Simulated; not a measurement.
# CdS (F-43m): band structure in Python

Does CdS (F-43m) have a gap, and where are its band edges? The task is a band structure, for CdS (F-43m).

All numbers are computed with the Python package of the program. Level of theory: DFT PBEsol, plane waves, PAW.

### Step 1. The system

It takes space group F-43m (No. 216, cubic). The conventional cell has a = 5.833 Å, b = 5.833 Å, c = 5.833 Å, α = 90.00°, β = 90.00°, γ = 90.00°. Around Cd (site symmetry -43m) lie 4 S at 2.53 Å. Around S (site symmetry -43m) lie 4 Cd at 2.53 Å.

The script reads cds.extxyz:

```xyz
2
Lattice="0.0 2.9165 2.9165 2.9165 0.0 2.9165 2.9165 2.9165 0.0" Properties=species:S:1:pos:R:3 pbc="T T T"
Cd    0.00000000    0.00000000    0.00000000
S     1.45825000    1.45825000    1.45825000
```

### Step 2. The script

The input, bands_cds.py:

```python
"""Band structure of CdS."""

import json
import warnings

import dft as az
import numpy as np


def main() -> None:
    warnings.simplefilter("ignore", az.DeckWarning)

    cds = az.Crystal.from_extxyz("cds.extxyz")

    # high-symmetry points in fractions of the reciprocal vectors
    path = [
        ("K", (-0.375, 0.0, 0.375)),
        ("G", (0.0, 0.0, 0.0)),
        ("L", (0.0, 0.0, 0.5)),
        ("W", (-0.5, -0.25, 0.25)),
        ("X", (-0.5, -0.5, 0.0)),
    ]
    model = (
        cds.calculation()
        .functional("PBEsol")
        .pseudopotentials("paw")
        .basis(17 * az.Ha)
        .kpoints(8, 8, 8)  # the mesh must be finer for metals
        .occupations(az.OccupationsMethod.FIXED)  # whole-number filling, right only where there is a gap
        .band_structure([point for _, point in path], intervals=8)  # levels along the path at the converged density
        .scf(extra_bands=8)
        .band_table()  # levels at the mesh points
    )
    def show(event):
        row = event["data"]
        if event["event"] == "scf_iter" and row.get("harris_foulkes_ev") is not None:
            print(f"  iteration {row['iter']:3d}  Harris-Foulkes {row['harris_foulkes_ev']:.5f} eV  residual {row['dr2_ev']:.2e}")


    done = model.session().plan().execute(on_event=show)
    data = done.report

    for key in ("converged", "n_iterations", "n_electrons", "n_kpoints", "n_pw", "n_symmetry_ops", "free_energy_ev", "fermi_energy_ev"):
        print(f"{key:18s} {data[key]}")

    table = np.array(data["eigenvalues_ev"]) - data["fermi_energy_ev"]
    filling = np.array(data["occupations"])
    weights = np.tile(data["kweights"], len(table) // len(data["kweights"]))
    print("band   lowest  highest (eV from E_F)  electrons")
    for band in range(table.shape[1]):
        if table[:, band].max() > -10:
            print(f"{band + 1:4d} {table[:, band].min():8.3f} {table[:, band].max():8.3f} {weights @ filling[:, band]:18.4f}")
    print("electrons counted from the table:", round(float(weights @ filling.sum(axis=1)), 5))

    keep = ["free_energy_ev", "energy_sigma0_ev", "fermi_energy_ev", "n_iterations", "converged", "magnetization_mub", "n_kpoints"]
    with open("cds.json", "w") as handle:
        json.dump({key: data[key] for key in keep}, handle, indent=1)

    bands = done.band_structure()
    fermi = bands.fermi_energy_ev
    print(f"zero of the bands: {fermi:.3f} eV, the Fermi level found on the SCF mesh")
    for spin, channel in enumerate(bands.channels):
        print("channel", spin, "- computed levels within 8 eV of the Fermi level")
        for i, (label, _) in enumerate(path):
            levels = channel.eigenvalues_ev[i * 8] - fermi
            print(f"  {label:3s}", " ".join(f"{e:7.3f}" for e in levels if abs(e) < 8))


if __name__ == "__main__":
    main()
```

### Step 3. The calls as engine input

The package turns the script's settings into the engine's input:

```yaml
crystal:
  lattice:
    - [0.0, 2.9165, 2.9165]
    - [2.9165, 0.0, 2.9165]
    - [2.9165, 2.9165, 0.0]
  atoms:
    - { symbol: Cd, position: [0.0, 0.0, 0.0] }
    - { symbol: S, position: [0.25, 0.25, 0.25] }
basis:
  ecutwfc: 462.593566181796
kpoints:
  mp_grid:
    grid: [8, 8, 8]
  band_path:
    path:
      - [-0.375, 0.0, 0.375]
      - [0.0, 0.0, 0.0]
      - [0.0, 0.0, 0.5]
      - [-0.5, -0.25, 0.25]
      - [-0.5, -0.5, 0.0]
    npoints: 8
hamiltonian:
  xc: pbesol
  pseudopotentials:
    kind: paw
scf:
  n_extra_bands: 8
  occupations:
    method: fixed
output:
  eigenvalues: true
```

### Step 4. The run

Command:

```console
python bands_cds.py
```

Log:

```text
  iteration   1  Harris-Foulkes -9070.22940 eV  residual 1.88e-02
  iteration   2  Harris-Foulkes -9070.22389 eV  residual 3.22e-04
  iteration   3  Harris-Foulkes -9070.22387 eV  residual 6.02e-05
  iteration   4  Harris-Foulkes -9070.22389 eV  residual 2.24e-05
  iteration   5  Harris-Foulkes -9070.22389 eV  residual 1.26e-07
  iteration   6  Harris-Foulkes -9070.22389 eV  residual 8.79e-09
converged          True
n_iterations       6
n_electrons        26.0
n_kpoints          29
n_pw               1139
n_symmetry_ops     24
free_energy_ev     -9070.223887971722
fermi_energy_ev    6.8038021081006805
band   lowest  highest (eV from E_F)  electrons
   6   -7.724   -7.491             2.0000
   7   -7.724   -7.370             2.0000
   8   -7.724   -7.198             2.0000
   9   -7.256   -7.148             2.0000
  10   -7.237   -6.601             2.0000
  11   -4.472   -0.000             2.0000
  12   -2.580   -0.000             2.0000
  13   -2.225    0.000             2.0000
  14    1.003    5.295             0.0000
  15    4.250    6.889             0.0000
  16    6.420    9.034             0.0000
  17    6.420   10.660             0.0000
  18    8.247   11.217             0.0000
  19   10.462   12.921             0.0000
  20   11.081   14.618             0.0000
  21   12.719   15.213             0.0000
electrons counted from the table: 26.0
zero of the bands: 6.804 eV, the Fermi level found on the SCF mesh
channel 0 - computed levels within 8 eV of the Fermi level
  K    -7.526  -7.428  -7.329  -7.191  -6.655  -3.993  -2.580  -1.551   4.103   5.352
  G    -7.724  -7.724  -7.724  -7.236  -7.236   0.000   0.000   0.000   1.003   6.420   6.420   6.420
  L    -7.602  -7.602  -7.198  -7.198  -6.856  -4.472  -0.763  -0.763   2.886   6.889   6.889   7.307
  W    -7.491  -7.469  -7.277  -7.230  -6.601  -3.958  -2.313  -2.225   5.295   5.363   7.093   7.863
  X    -7.513  -7.370  -7.370  -7.148  -6.793  -4.008  -1.908  -1.908   3.395   4.250
```

It took 8.2 s on 1 thread of Arm Neoverse N1, shared host; peak memory 0.37 GiB.

cds.json, as written:

```json
{
 "free_energy_ev": -9070.223887971722,
 "energy_sigma0_ev": -9070.223887971722,
 "fermi_energy_ev": 6.8038021081006805,
 "n_iterations": 6,
 "converged": true,
 "magnetization_mub": 0.0,
 "n_kpoints": 29
}
```

### Step 5. Size and end state of the run

The report of the run holds:

| item | value |
| --- | --- |
| SCF cycles in all | 6 |
| k-points solved | 29 |
| plane waves | 1139 |
| bands | 21 |
| valence electrons | 26 |
| free energy (eV) | -9070.22389 |
| Fermi level (eV) | 6.804 |
| lowest empty less highest filled level on the mesh, by band count (eV) | 1.003 |

### Step 6. The bands that the run computed

The run's results hold a band table, bands.tsv.

bands.tsv at the labelled points (eV, zero at the valence-band top; the bands nearest the gap):

```
point  band 10  band 11  band 12  band 13  band 14  band 15  band 16  band 17
    K    -6.66    -3.99    -2.58    -1.55     4.10     5.35     8.31     8.91
    Γ    -7.24     0.00     0.00     0.00     1.00     6.42     6.42     6.42
    L    -6.86    -4.47    -0.76    -0.76     2.89     6.89     6.89     7.31
    W    -6.60    -3.96    -2.31    -2.23     5.29     5.36     7.09     7.86
    X    -6.79    -4.01    -1.91    -1.91     3.40     4.25     9.03    10.66
```

Highest filled and lowest empty level along the path:

```
distance (1/Å)  highest filled (eV)  lowest empty (eV)
          0.00                -1.55               4.10
          0.57                -0.43               3.51
          1.14                 0.00               1.00
          1.61                -0.40               2.66
          2.08                -0.76               2.89
          2.46                -1.24               4.28
          2.84                -2.23               5.29
          3.11                -2.07               4.11
          3.38                -1.91               3.40
```

### Step 7. Outcome

| quantity | value |
| --- | --- |
| free energy | -9070.2239 eV (-4535.1119 eV/atom) |
| gap on the path | 1.00 eV, direct |
| valence top / conduction bottom | at Γ / at Γ |

What this shows: The path gives a gap of 1.00 eV, direct (valence top at Γ, conduction bottom at Γ); points off the path could narrow it. Gaps at this rung are as a rule too small against experiment. Notes:
- An absolute Fermi energy rests on an arbitrary zero of the periodic potential and has no direct meaning.
- Gaps and levels are Kohn-Sham values on a finite set of k-points, without spin-orbit coupling.
